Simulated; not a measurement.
# C₃H₁₁GeN: one molecule under many settings, part 2 of 2

Gaussian basis; the settings change from run to run.

### Step 6. rPW86-PBE/x2c-TZVPPall

Set apart from the defaults: D3(BJ) with three-body dispersion.

Input file in.yaml:

```yaml
crystal:
  periodic: [false, false, false]
  atoms:
    - {symbol: C, position_ang: [0.155098, -0.200451, -1.475679]}
    - {symbol: C, position_ang: [0.407849, -0.491230, -0.007168]}
    - {symbol: C, position_ang: [1.896379, -0.569043, 0.282706]}
    - {symbol: N, position_ang: [-0.185459, 0.554858, 0.817435]}
    - {symbol: Ge, position_ang: [-1.997407, 0.879653, 0.737279]}
    - {symbol: H, position_ang: [-0.913134, -0.190149, -1.710442]}
    - {symbol: H, position_ang: [0.569376, 0.774969, -1.743646]}
    - {symbol: H, position_ang: [0.618893, -0.964427, -2.103254]}
    - {symbol: H, position_ang: [-0.031491, -1.479316, 0.217426]}
    - {symbol: H, position_ang: [2.377000, 0.383396, 0.044694]}
    - {symbol: H, position_ang: [2.368728, -1.357107, -0.308518]}
    - {symbol: H, position_ang: [2.080328, -0.788595, 1.338413]}
    - {symbol: H, position_ang: [0.125661, 0.473876, 1.776428]}
    - {symbol: H, position_ang: [-2.319923, 1.746331, -0.490536]}
    - {symbol: H, position_ang: [-2.354394, 1.632934, 2.028284]}
    - {symbol: H, position_ang: [-2.820403, -0.428297, 0.640879]}
basis:
  gaussian: {orbitals: x2c-TZVPPall}
hamiltonian: {xc: {name: rPW86-PBE}, dispersion: d3bjatm}
```

On the command line:

```
$ dft run in.yaml --threads 4 --pin off --events-out ev --progress --plain --max-ram 11315MiB
```

What it wrote:

```text
Functional definition: rPW86-PBE
  name "rPW86-PBE"
  cite "Murray, Lee & Langreth, J. Chem. Theory Comput. 5, 2754 (2009) doi:10.1021/ct900365q"
  cite "Perdew, Burke & Ernzerhof, Phys. Rev. Lett. 77, 3865 (1996) doi:10.1103/PhysRevLett.77.3865"
  parent pbe
  exchange = rpw86_x
  correlation = pbe_c
1724 factors; their error is unknown
mean field evaluation 1: about -61909.7404 eV, gradient 1.0e2 eV
mean field evaluation 2: about -61803.2349 eV, gradient 2.1e2 eV
mean field evaluation 4: about -61930.5890 eV, gradient 2.1e1 eV
mean field evaluation 8: about -61931.4854 eV, gradient 4.3e-1 eV
mean field evaluation 16: about -61931.4457 eV, gradient 1.6e-3 eV
mean field -61931.44572813 eV, -2275.9386518673 hartree, gradient 2.5e-5 eV, S^2 0.000000; 0 other end points of the search recorded, 0 dependent functions left out
reference -61931.44586106 eV, -2275.9386567522 hartree; 34, 34 occupied and 292, 292 virtual orbitals, 1724 factors
Total energy: -61931.80304707 eV, -2275.9517830958 hartree
Relativity: scalar
```

Wall time 3.2 s (4 threads of AMD EPYC 9R45, shared host).

### Step 7. RPBE/cc-pVTZ-DK

Set apart from the defaults: D3(BJ) with three-body dispersion, relativity set to scalar.

in.yaml, as its differences from that of step 6:

```diff
@@ -20,3 +20,4 @@
 basis:
-  gaussian: {orbitals: x2c-TZVPPall}
-hamiltonian: {xc: {name: rPW86-PBE}, dispersion: d3bjatm}
+  gaussian: {orbitals: cc-pVTZ-DK}
+hamiltonian: {xc: {name: RPBE}, dispersion: d3bjatm, pseudopotentials: {relativity: scalar}}
+output: {forces: true}
```

The command is unchanged.

What it wrote (excerpt; [...] marks lines left out):

```text
Functional definition: RPBE
  name "RPBE"
  cite "Hammer, Hansen & Nørskov, Phys. Rev. B 59, 7413 (1999) doi:10.1103/PhysRevB.59.7413"
  cite "Perdew, Burke & Ernzerhof, Phys. Rev. Lett. 77, 3865 (1996) doi:10.1103/PhysRevLett.77.3865"
[...]
1706 factors; their error is unknown
[...]
mean field -61894.43268018 eV, -2274.5784474434 hartree, gradient 2.5e-5 eV, S^2 0.000000; 0 other end points of the search recorded, 0 dependent functions left out
[...]
reference -61894.43273132 eV, -2274.5784493226 hartree; 34, 34 occupied and 283, 283 virtual orbitals, 1706 factors
Total energy: -61896.12141142 eV, -2274.6405071718 hartree
Relativity: scalar
Atom 0 at     0.155098    -0.200451    -1.475679 Å, force    -0.061847     0.037954    -0.142421 eV/Å
Atom 1 at     0.407849    -0.491230    -0.007168 Å, force    -0.121708    -0.200860    -0.004461 eV/Å
[...]
Atom 6 at     0.569376     0.774969    -1.743646 Å, force     0.077404     0.180435    -0.034540 eV/Å
Atom 7 at     0.618893    -0.964427    -2.103254 Å, force     0.100177    -0.151776    -0.108864 eV/Å
Atom 8 at    -0.031491    -1.479316     0.217426 Å, force    -0.082056    -0.185600     0.026739 eV/Å
Atom 9 at     2.377000     0.383396     0.044694 Å, force     0.077179     0.183242    -0.045991 eV/Å
Atom 10 at     2.368728    -1.357107    -0.308518 Å, force     0.077655    -0.152831    -0.122608 eV/Å
Atom 11 at     2.080328    -0.788595     1.338413 Å, force     0.028002    -0.041119     0.213233 eV/Å
Atom 12 at     0.125661     0.473876     1.776428 Å, force     0.045611    -0.046050     0.303770 eV/Å
Atom 13 at    -2.319923     1.746331    -0.490536 Å, force    -0.003617     0.041793    -0.053475 eV/Å
Atom 14 at    -2.354394     1.632934     2.028284 Å, force    -0.006099     0.045468     0.065825 eV/Å
Atom 15 at    -2.820403    -0.428297     0.640879 Å, force    -0.071419    -0.090300    -0.009075 eV/Å
Dipole moment:     0.085296    -0.144407     0.068274 e Å
```

Wall time 2.1 s (4 threads of AMD EPYC 9R45, shared host).

Largest force 0.438 eV/Å, dipole 0.87 D.

### Step 8. B3LYP5/6-31G*

This run has the search for lower states set to full.

in.yaml, as its differences from that of step 7:

```diff
@@ -20,4 +20,4 @@
 basis:
-  gaussian: {orbitals: cc-pVTZ-DK}
-hamiltonian: {xc: {name: RPBE}, dispersion: d3bjatm, pseudopotentials: {relativity: scalar}}
-output: {forces: true}
+  gaussian: {orbitals: "6-31G*"}
+hamiltonian: {xc: {name: B3LYP5}}
+scf: {lower_state_search: full}
```

The command is unchanged.

What it wrote (excerpt; [...] marks lines left out):

```text
Functional definition: B3LYP5
  name "B3LYP5"
  cite "Stephens, Devlin, Chabalowski & Frisch, J. Phys. Chem. 98, 11623 (1994) doi:10.1021/j100096a001"
  cite "Becke, Phys. Rev. A 38, 3098 (1988) doi:10.1103/PhysRevA.38.3098"
  cite "Lee, Yang & Parr, Phys. Rev. B 37, 785 (1988) doi:10.1103/PhysRevB.37.785"
  cite "Vosko, Wilk & Nusair, Can. J. Phys. 58, 1200 (1980) doi:10.1139/p80-159"
[...]
1234 factors; integrals over basis functions are off by at most 6.0e-4 eV
[...]
mean field -61285.28525871 eV, -2252.1926925994 hartree, gradient 4.0e-5 eV, S^2 0.000000; 0 other end points of the search recorded, 0 dependent functions left out
reference -61285.28551584 eV, -2252.1927020487 hartree; 34, 34 occupied and 83, 83 virtual orbitals, 1234 factors
Total energy: -61285.28551584 eV, -2252.1927020487 hartree
```

It took 0.9 s on 4 threads of AMD EPYC 9R45, shared host.

### Step 9. SPW92/STO-3G

Set apart from the defaults: high accuracy.

in.yaml, as its differences from that of step 8:

```diff
@@ -20,4 +20,5 @@
 basis:
-  gaussian: {orbitals: "6-31G*"}
-hamiltonian: {xc: {name: B3LYP5}}
-scf: {lower_state_search: full}
+  gaussian: {orbitals: STO-3G}
+hamiltonian: {xc: {name: SPW92}}
+accuracy: high
+output: {forces: true}
```

The command is unchanged.

What it wrote (excerpt; [...] marks lines left out):

```text
Functional definition: SPW92
  name "SPW92"
  cite "Dirac, Proc. Camb. Phil. Soc. 26, 376 (1930) doi:10.1017/S0305004100016108"
  cite "Slater, Phys. Rev. 81, 385 (1951) doi:10.1103/PhysRev.81.385"
  cite "Perdew & Wang, Phys. Rev. B 45, 13244 (1992) doi:10.1103/PhysRevB.45.13244"
[...]
983 factors; integrals over basis functions are off by at most 5.7e-9 eV
[...]
mean field -60452.78280633 eV, -2221.5987917646 hartree, gradient 4.3e-8 eV, S^2 0.000000; 0 other end points of the search recorded, 0 dependent functions left out
[...]
reference -60452.78280919 eV, -2221.5987918697 hartree; 34, 34 occupied and 15, 15 virtual orbitals, 983 factors
Total energy: -60452.78280919 eV, -2221.5987918697 hartree
Atom 0 at     0.155098    -0.200451    -1.475679 Å, force    -0.063084     0.116077    -0.708425 eV/Å
[...]
Atom 6 at     0.569376     0.774969    -1.743646 Å, force     0.149939     0.274145    -0.067934 eV/Å
Atom 7 at     0.618893    -0.964427    -2.103254 Å, force     0.219655    -0.253756    -0.192082 eV/Å
Atom 8 at    -0.031491    -1.479316     0.217426 Å, force    -0.155525    -0.698791     0.010083 eV/Å
Atom 9 at     2.377000     0.383396     0.044694 Å, force     0.135827     0.285753    -0.092287 eV/Å
Atom 10 at     2.368728    -1.357107    -0.308518 Å, force     0.123699    -0.246189    -0.235557 eV/Å
Atom 11 at     2.080328    -0.788595     1.338413 Å, force    -0.010161    -0.049188     0.341563 eV/Å
Atom 12 at     0.125661     0.473876     1.776428 Å, force     0.709728    -0.279033     1.673053 eV/Å
Atom 13 at    -2.319923     1.746331    -0.490536 Å, force     0.502113    -1.286578     1.806716 eV/Å
Atom 14 at    -2.354394     1.632934     2.028284 Å, force     0.579952    -1.175599    -2.011555 eV/Å
Atom 15 at    -2.820403    -0.428297     0.640879 Å, force     1.110576     1.875734     0.132792 eV/Å
Dipole moment:    -0.023566    -0.149834     0.101913 e Å
```

It took 0.85 s on 4 threads of AMD EPYC 9R45, shared host.

Largest force 3.952 eV/Å, dipole 0.88 D.

### Step 10. B2PLYP/cc-pVTZ

Options: unrestricted orbitals.

in.yaml, as its differences from that of step 9:

```diff
@@ -20,5 +20,5 @@
 basis:
-  gaussian: {orbitals: STO-3G}
-hamiltonian: {xc: {name: SPW92}}
-accuracy: high
+  gaussian: {orbitals: cc-pVTZ}
+magnetization: {spin_polarized: true, initial_magnetization: 0}
+hamiltonian: {xc: {name: B2PLYP}}
 output: {forces: true}
```

Launched as before.

What it wrote (excerpt; [...] marks lines left out):

```text
Functional definition: B2PLYP
  name "B2PLYP"
  cite "Grimme, J. Chem. Phys. 124, 034108 (2006) doi:10.1063/1.2148954"
  cite "Becke, Phys. Rev. A 38, 3098 (1988) doi:10.1103/PhysRevA.38.3098"
  cite "Lee, Yang & Parr, Phys. Rev. B 37, 785 (1988) doi:10.1103/PhysRevB.37.785"
[...]
1806 factors; integrals over basis functions are off by at most 1.1e-3 eV
[...]
mean field -61278.10013645 eV, -2251.9286442263 hartree, gradient 5.7e-6 eV, S^2 0.000000; 0 other end points of the search recorded, 0 dependent functions left out
13 core orbitals not correlated: weight in the atoms' cores, before any rotation towards them, 1.000 or more for the frozen orbitals, at most 0.000 for the correlated occupied ones
reference -61278.10033313 eV, -2251.9286514544 hartree; 21, 21 occupied and 283, 283 virtual orbitals, 1806 factors
second order -31.69477494 eV of doubles, -0.00000000 eV of singles
[...]
Atom 6 at     0.569376     0.774969    -1.743646 Å, force    -0.037159    -0.092703     0.019991 eV/Å
Atom 7 at     0.618893    -0.964427    -2.103254 Å, force    -0.039479     0.067812     0.050345 eV/Å
Atom 8 at    -0.031491    -1.479316     0.217426 Å, force     0.048850     0.099895    -0.027861 eV/Å
Atom 9 at     2.377000     0.383396     0.044694 Å, force    -0.045408    -0.090114     0.026219 eV/Å
Atom 10 at     2.368728    -1.357107    -0.308518 Å, force    -0.034290     0.068271     0.054119 eV/Å
Atom 11 at     2.080328    -0.788595     1.338413 Å, force    -0.015156     0.021983    -0.094692 eV/Å
Atom 12 at     0.125661     0.473876     1.776428 Å, force    -0.004704     0.008651    -0.001604 eV/Å
Atom 13 at    -2.319923     1.746331    -0.490536 Å, force     0.026675    -0.082796     0.124673 eV/Å
Atom 14 at    -2.354394     1.632934     2.028284 Å, force     0.027304    -0.066750    -0.119954 eV/Å
Atom 15 at    -2.820403    -0.428297     0.640879 Å, force     0.064657     0.121806     0.010802 eV/Å
Dipole moment:     0.070133    -0.154729     0.068686 e Å
```

Wall time 20 s (4 threads of AMD EPYC 9R45, shared host); peak memory 1.8 GiB.

Largest force 0.322 eV/Å, dipole 0.88 D, ⟨S²⟩ 0.000.

### Step 11. All runs side by side

| level | charge | multiplicity | geometry | functions | energy (eV) | time |
| --- | --- | --- | --- | --- | --- | --- |
| wB97M-V/def2-TZVPP | 1 | 2 | relaxed | 326 | -61285.954 | 12 s |
| SPW92/6-31G | 0 | 1 | scaled | 87 | -61156.701 | 0.7 s |
| SPW92/def2-TZVPD | 0 | 1 | relaxed | 301 | -61170.792 | 1.6 s |
| wB97X-V/def2-SVP | 0 | 1 | relaxed | 143 | -61281.787 | 2.5 s |
| rPW86-PBE/x2c-TZVPPall | 0 | 1 | relaxed | 326 | -61931.803 | 3.2 s |
| RPBE/cc-pVTZ-DK | 0 | 1 | relaxed | 317 | -61896.121 | 2.1 s |
| B3LYP5/6-31G* | 0 | 1 | relaxed | 117 | -61285.286 | 0.9 s |
| SPW92/STO-3G | 0 | 1 | relaxed | 49 | -60452.783 | 0.85 s |
| B2PLYP/cc-pVTZ | 0 | 1 | relaxed | 317 | -61286.658 | 20 s |

### Step 12. Results

What follows sums up all 2 parts.

```
                                         quantity                 value
                                             runs                     9
                                         quickest    SPW92/6-31G, 0.7 s
                                          slowest  B2PLYP/cc-pVTZ, 20 s
spread of total energies, same state and geometry             1479.0 eV
                  dipole, same state and geometry        0.87 to 0.91 D
```

**Reading.** Run time spans a factor of 29, from SPW92/6-31G to B2PLYP/cc-pVTZ. The jobs differ in tasks and options as well as level. The totals spread over 1479 eV; they can't be compared across methods or bases. Some of these runs are scalar-relativistic and others not, which shifts the totals of all-electron atoms past neon by several eV an atom and more; core potentials, where a basis has them, take the core out of the total altogether. At the PBE0-D4/def2-TZVP geometry and in the same state, the sound runs without point charges leave forces up to 3.95 eV/Å (SPW92/STO-3G). At that geometry and state the dipole changes by 4 % between the lowest and highest value.
